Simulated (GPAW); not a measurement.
# BaCuSeO (P4/nmm) in GPAW: single point with PBEsol

Aim: the single point of BaCuSeO with PBEsol.

Program: GPAW 26.7.0. These are calculated values, not measurements. Logs are shortened: lines on timing, memory, paths and dates and some standing lists are left out, and cuts for length are marked. The log counts tension as positive stress, the text compression.

### 1 Starting point

It takes space group P4/nmm (No. 129, tetragonal). The conventional cell has a = 4.310 Å, b = 4.310 Å, c = 9.782 Å, α = 90.00°, β = 90.00°, γ = 90.00°. Ba (site symmetry 4mm) is surrounded by 4 O at 2.55 Å. Se (site symmetry 4mm) has 4 Cu at 2.50 Å as nearest neighbours. Around Cu (site symmetry -4m2) lie 4 Se at 2.50 Å. O (site symmetry -4m2) is surrounded by 4 Ba at 2.55 Å.

The cell comes from a database or a generator and needn't be the stable form of this composition.

### 2 Single point, PBEsol

The input, run.py:

```python
from ase import Atoms
from ase.dft.bandgap import bandgap
from ase.io import write
from ase.units import GPa
from gpaw import GPAW, PW, setup_paths

setup_paths.insert(0, '.')

atoms = Atoms(['Ba', 'Ba', 'Se', 'Se', 'Cu', 'Cu', 'O', 'O'],
              cell=[[4.309657, 0.0, 0.0],
                    [0.0, 4.309657, 0.0],
                    [0.0, 0.0, 9.781563]],
              scaled_positions=[[0.5, 0.0, 0.359774],
                                [0.0, 0.5, 0.640226],
                                [0.0, 0.5, 0.130316],
                                [0.5, 0.0, 0.869684],
                                [0.0, 0.0, 0.0],
                                [0.5, 0.5, 0.0],
                                [0.0, 0.0, 0.5],
                                [0.5, 0.5, 0.5]],
              pbc=True)

calc = GPAW(mode=PW(800),
            xc='PBEsol',
            kpts={'size': (6, 6, 3), 'gamma': True},
            occupations={'name': 'methfessel-paxton', 'order': 0, 'width': 0.02},
            nbands=57,
            convergence={'density': 1e-05, 'energy': 1e-05},
            maxiter=150,
            txt='gpaw.txt')
atoms.calc = calc
energy = atoms.get_potential_energy()
forces = atoms.get_forces()
stress = atoms.get_stress()
calc.write('gs.gpw')
write('result.traj', atoms)
print(f'Energy: {energy:.6f} eV')
print('Forces (eV/A):')
print(forces.round(4))
print('Stress (GPa):', (stress / GPa).round(3))
print('Fermi level:', round(calc.get_fermi_level(), 4), 'eV')
print(f'Gap: {bandgap(calc)[0]:.4f} eV, direct: {bandgap(calc, direct=True)[0]:.4f} eV')
```

Potentials or basis: PAW data sets generated in the run's folder for this functional, pw.

Command:

```
$ gpaw-setup -f PBEsol Ba Cu O Se
$ OMP_NUM_THREADS=1 python run.py
```

gpaw.txt:

```text
__  _  _
 | _ |_)|_||  |
 |__||  | ||/\| - 26.7.0

Input parameters:
  mode=PW(ecut=800.0),
  convergence={'density': 1e-05, 'energy': 1e-05},
  kpts=MonkhorstPack(size=(6, 6, 3), gamma=True),
  maxiter=150,
  nbands=57,
  occupations=Occupations(name='methfessel-paxton', order=0, width=0.02),
  xc=XC(name='PBEsol')

Diagonalizing LCAO Hamiltonian
Converting LCAO to pw mode
    .----------.
   /|          |
  / |          |
 *  |          |
 |  |          |
 |  |  Se      |
 | Ba          |
 |  |   O      |
 |  |          |
 O  |          |
 |  |          |
 |  |  Ba      |
 | Se----------.
 | /    Cu    /
 |/          /
 Cu---------*

Atoms  # Å, Bohr magnetons
|   | symbol |        x |        y |        z |    initial magnetic moments |
|---|--------|----------|----------|----------|-----------------------------|
| 0 |     Ba | 2.154828 | 0.000000 | 3.519152 | ( 0.0000,  0.0000,  0.0000) |
| 1 |     Ba | 0.000000 | 2.154828 | 6.262411 | ( 0.0000,  0.0000,  0.0000) |
| 2 |     Se | 0.000000 | 2.154828 | 1.274694 | ( 0.0000,  0.0000,  0.0000) |
| 3 |     Se | 2.154828 | 0.000000 | 8.506869 | ( 0.0000,  0.0000,  0.0000) |
| 4 |     Cu | 0.000000 | 0.000000 | 0.000000 | ( 0.0000,  0.0000,  0.0000) |
| 5 |     Cu | 2.154828 | 2.154828 | 0.000000 | ( 0.0000,  0.0000,  0.0000) |
| 6 |      O | 0.000000 | 0.000000 | 4.890782 | ( 0.0000,  0.0000,  0.0000) |
| 7 |      O | 2.154828 | 2.154828 | 4.890782 | ( 0.0000,  0.0000,  0.0000) |

Unit cell  # Å
| periodic |        x |        y |        z |  lengths |    angles |
|----------|----------|----------|----------|----------|-----------|
|      yes | 4.309657 | 0.000000 | 0.000000 | 4.309657 | 90.000000 |
|      yes | 0.000000 | 4.309657 | 0.000000 | 4.309657 | 90.000000 |
|      yes | 0.000000 | 0.000000 | 9.781563 | 9.781563 | 90.000000 |

Number of symmetries: 8
Symmetry operations  # r_c * U_cc + t_c -> r_c
|   | kind |            matrix            |
|---|------|------------------------------|
| 0 |  E   |  1, 0, 0,  0, 1, 0,  0, 0, 1 |
| 1 |  σ   |  1, 0, 0,  0,-1, 0,  0, 0, 1 |
| 2 |  C2  |  0, 1, 0,  1, 0, 0,  0, 0,-1 |
| 3 |  S4  |  0, 1, 0, -1, 0, 0,  0, 0,-1 |
| 4 |  S4  |  0,-1, 0,  1, 0, 0,  0, 0,-1 |
| 5 |  C2  |  0,-1, 0, -1, 0, 0,  0, 0,-1 |
| 6 |  σ   | -1, 0, 0,  0, 1, 0,  0, 0, 1 |
| 7 |  C2  | -1, 0, 0,  0,-1, 0,  0, 0, 1 |

BZ-sampling:
  Number of BZ points: 108
  Number of IBZ points: 20

  Monkhorst-Pack size: [6, 6, 3]
  Monkhorst-Pack shift: [0.08333333333333333, 0.08333333333333333, 0.0]

K-points  # in reciprocal-cell coordinates
|     |                                coordinates |     weight |
|-----|--------------------------------------------|------------|
|   0 | (  0.00000000,   0.00000000,   0.00000000) | 0.00925926 |
|   1 | (  0.00000000,   0.00000000,   0.33333333) | 0.01851852 |
|   2 | (  0.16666667,   0.00000000,   0.00000000) | 0.03703704 |
|   3 | (  0.16666667,   0.00000000,   0.33333333) | 0.07407407 |
|   4 | (  0.16666667,   0.16666667,   0.00000000) | 0.03703704 |
|   5 | (  0.16666667,   0.16666667,   0.33333333) | 0.07407407 |
|   6 | (  0.33333333,   0.00000000,   0.00000000) | 0.03703704 |
|   7 | (  0.33333333,   0.00000000,   0.33333333) | 0.07407407 |
|   8 | (  0.33333333,   0.16666667,   0.00000000) | 0.07407407 |
|   9 | (  0.33333333,   0.16666667,   0.33333333) | 0.14814815 |
| ... |                                            |            |
|  19 | (  0.50000000,   0.50000000,   0.33333333) | 0.01851852 |

Plane wave coefficients: 9372
Cutoff: 800.0 eV

Spin-components: 1 (collinear spins)
Bands:           57
Projectors:      44
Spin-degeneracy: 2
Datatype:        complex128

Parallelization:
  kpt:    1
  domain: 1
  band:   1

Density:
  Valence electrons: 66.0
  Components: 1
  Grid points: [30 30 64]
  Charge: 0.0  # |e|

Potential:
  Grid points: [30 30 64]

species:
  Ba:
    name:    Barium
    Z:       56.0
    valence: 10
    core:    46
    charge:  0.0  # [|e|]
    compensation charges:
      type: gauss
      rc: 0.37  # [Å]
      lmax: 2
    cutoffs:
      filter: 2.06  # [Å]
      core: 2.33  # [Å]
    projectors
    | kind |    occ | energy [eV] | rcut [Å] |
    |------|--------|-------------|----------|
    |   5s |  2.000 |     -33.673 |    1.164 |
    |   6s |  2.000 |      -3.245 |    1.164 |
    |   5p |  6.000 |     -18.749 |    1.164 |
    |    p |        |       0.000 |    1.164 |
    |    d |        |       0.000 |    1.164 |
    |    d |        |      27.211 |    1.164 |

    Using partial waves for Ba as LCAO basis

  Se:
    name:    Selenium
    Z:       34.0
    valence: 6
    core:    28
    charge:  0.0  # [|e|]
    compensation charges:
      type: gauss
      rc: 0.27  # [Å]
      lmax: 2
    cutoffs:
      filter: 1.77  # [Å]
      core: 2.67  # [Å]
    projectors
    | kind |    occ | energy [eV] | rcut [Å] |
    |------|--------|-------------|----------|
    |   4s |  2.000 |     -17.281 |    0.847 |
    |   4p |  4.000 |      -6.511 |    1.005 |
    |    s |        |       9.930 |    0.847 |
    |    p |        |      20.700 |    1.005 |
    |    d |        |       0.000 |    0.847 |

    Using partial waves for Se as LCAO basis

  Cu:
    name:    Copper
    Z:       29.0
    valence: 11
    core:    18
    charge:  0.0  # [|e|]
    compensation charges:
      type: gauss
      rc: 0.33  # [Å]
      lmax: 2
    cutoffs:
      filter: 2.06  # [Å]
      core: 2.43  # [Å]
    projectors
    | kind |    occ | energy [eV] | rcut [Å] |
    |------|--------|-------------|----------|
    |   4s |  1.000 |      -4.607 |    1.164 |
    |   4p |  0.000 |      -0.637 |    1.164 |
    |   3d | 10.000 |      -5.060 |    1.058 |
    |    s |        |      22.604 |    1.164 |
    |    p |        |      26.574 |    1.164 |
    |    d |        |      22.151 |    1.058 |

    Using partial waves for Cu as LCAO basis

  O:
    name:    Oxygen
    Z:       8.0
    valence: 6
    core:    2
    charge:  0.0  # [|e|]
    compensation charges:
      type: gauss
      rc: 0.21  # [Å]
      lmax: 2
    cutoffs:
      filter: 1.17  # [Å]
      core: 0.83  # [Å]
    projectors
    | kind |    occ | energy [eV] | rcut [Å] |
    |------|--------|-------------|----------|
    |   2s |  2.000 |     -23.808 |    0.688 |
    |   2p |  4.000 |      -8.972 |    0.598 |
    |    s |        |       3.404 |    0.688 |
    |    p |        |      18.239 |    0.598 |
    |    d |        |       0.000 |    0.619 |

    Using partial waves for O as LCAO basis

Reference energy: -668535.014117  # eV

eigensolver:
  PPCG
  Converge bands: occupied
  niter=2

density mixing:
  MSR1-Mixer
  Pratt-step length: 0.05
  Maximum mixing coefficient: 0.75
  Old densities: 10
  SVD Regularization: 0.005
  Good broyden scale: 1.0
  Trust region scale: 1.0
  Backstep threshold: 4.0
  History deletion threshold: 6.0
  Fourier metric: weight=20.0, sigma=0.015

occupation numbers:
  Methfessel-Paxton:
    width: 0.0200  # eV
    order: 0

poisson solver:
  ecut: 6400.0  # eV

xc functional:
  name: PBEsol with 2 nearest neighbor stencil

convergence criteria:
- Maximum integral of absolute [dens]ity change: 1e-05 electrons / valence electron
- Maximum [total energy] change in last 3 cyles: 1e-05 eV / valence electron
- Maximum integral of absolute [eigenst]ate change: 4e-08 eV^2 / valence electron
maximum number of iterations: 150

SCF iterations
|iter     | |      energy | eigst |  dens |
|---------|-|-------------|-------|-------|
|iter:   1| |  -54.064403 | +0.61 |       |
|iter:   2| |  -48.361808 | -0.85 | -0.95 |
|iter:   3| |  -45.188488 | -0.70 | -1.04 |
|iter:   4| |  -41.986313 | -1.57 | -1.15 |
|iter:   5| |  -41.095324 | -2.23 | -1.34 |
|iter:   6| |  -43.138074 | -2.25 | -1.50 |
|iter:   7| |  -41.083569 | -2.45 | -1.32 |
|iter:   8| |  -41.105637 | -3.06 | -1.84 |
|iter:   9| |  -41.023792 | -3.48 | -1.79 |
|iter:  10| |  -41.032828 | -3.90 | -2.58 |
|iter:  11| |  -41.023955 | -4.08 | -2.19 |
|iter:  12| |  -41.026941 | -4.98 | -2.65 |
|iter:  13| |  -41.024122 | -4.91 | -2.36 |
|iter:  14| |  -41.023805 | -5.35 | -2.54 |
|iter:  15| |  -41.022617 | -5.80 | -2.70 |
|iter:  16| |  -41.022596 | -7.27 | -3.16 |
|iter:  17| |  -41.022623c| -7.73c| -3.57 |
|iter:  18| |  -41.022623c| -8.32c| -4.83 |
|iter:  19| |  -41.022623c| -8.19c| -5.07c|

Converged in 19 steps
Energy contributions relative to reference atoms: (reference = -668535.014117)

Energy contributions:
  Kinetic:           4.316507
  Coulomb:          -7.999927
  Zero:              0.512329
  External:          0.000000
  Xc:              -37.849970
  Entropy:          -0.003124
  Spinorbit:         0.000000
  ----------------------------
  Free energy:     -41.024185
  Extrapolated:    -41.022623

dipole moment: (-63.313674, -63.313674, -42.151799)  # |e|*Ang

Fermi level: 4.838
Eigenvalues  # (at kpt = [0.000, 0.000, 0.000])
| band index |      eig [eV] | occ [0-2] |
|------------|---------------|-----------|
|          0 |       -20.357 |     2.000 |
|        ... |               |           |
|         23 |         3.255 |     2.000 |
|         24 |         3.289 |     2.000 |
|         25 |         3.289 |     2.000 |
|         26 |         3.424 |     2.000 |
|         27 |         3.681 |     2.000 |
|         28 |         3.681 |     2.000 |
[... 8 lines left out ...]
|         37 |         9.549 |     0.000 |
|         38 |        10.434 |     0.000 |
|        ... |               |           |
|         56 |        17.015 |     0.000 |

No gap
No difference between direct/indirect transitions

Forces  # eV/Ang
|        x |       y |        z |
|----------|---------|----------|
|  0.00000 | 0.00000 |  0.51916 |  # Ba   0
|  0.00000 | 0.00000 | -0.51916 |  # Ba   1
|  0.00000 | 0.00000 | -0.29547 |  # Se   2
|  0.00000 | 0.00000 |  0.29547 |  # Se   3
|  0.00000 | 0.00000 |  0.00000 |  # Cu   4
|  0.00000 | 0.00000 |  0.00000 |  # Cu   5
| -0.00000 | 0.00000 |  0.00000 |  # O    6
|  0.00000 | 0.00000 |  0.00000 |  # O    7

Stress tensor  # eV/Ang^3
|        x |        y |        z |
|----------|----------|----------|
| 0.025349 | 0.000000 | 0.000000 |
| 0.000000 | 0.025349 | 0.000000 |
| 0.000000 | 0.000000 | 0.019900 |

# Writing to gs.gpw (mode='')
```

It took 6 min on 1 thread of Arm Neoverse V1, shared host; peak memory 0.5 GiB.

Results:

```
Free energy            : -41.0242 eV
Pressure               : -3.8 GPa
Largest force          : 0.519 eV/Å
Band gap on the k mesh : none (metal or under the smearing width)
```

Forces in eV/Å, atoms in the order of the input:
```
Ba   0.000  0.000  0.519
Ba   0.000  0.000 -0.519
Se   0.000  0.000 -0.295
Se   0.000  0.000  0.295
Cu   0.000  0.000  0.000
Cu   0.000  0.000  0.000
O    0.000  0.000  0.000
O    0.000  0.000  0.000
```

Stress tensor (GPa, compression positive):
```
-4.06  0.00  0.00
 0.00 -4.06  0.00
 0.00  0.00 -3.19
```

Caveat: with this Cu data set, volumes or pressures lay over 1.5 % or 2 GPa off other programs in two to four cells of ten; the run has no spin polarisation; semilocal functionals often make such compounds metallic where correlation or magnetic order opens a gap, which also shifts bond lengths. The run has no spin-orbit coupling, so splittings on Ba are missing.
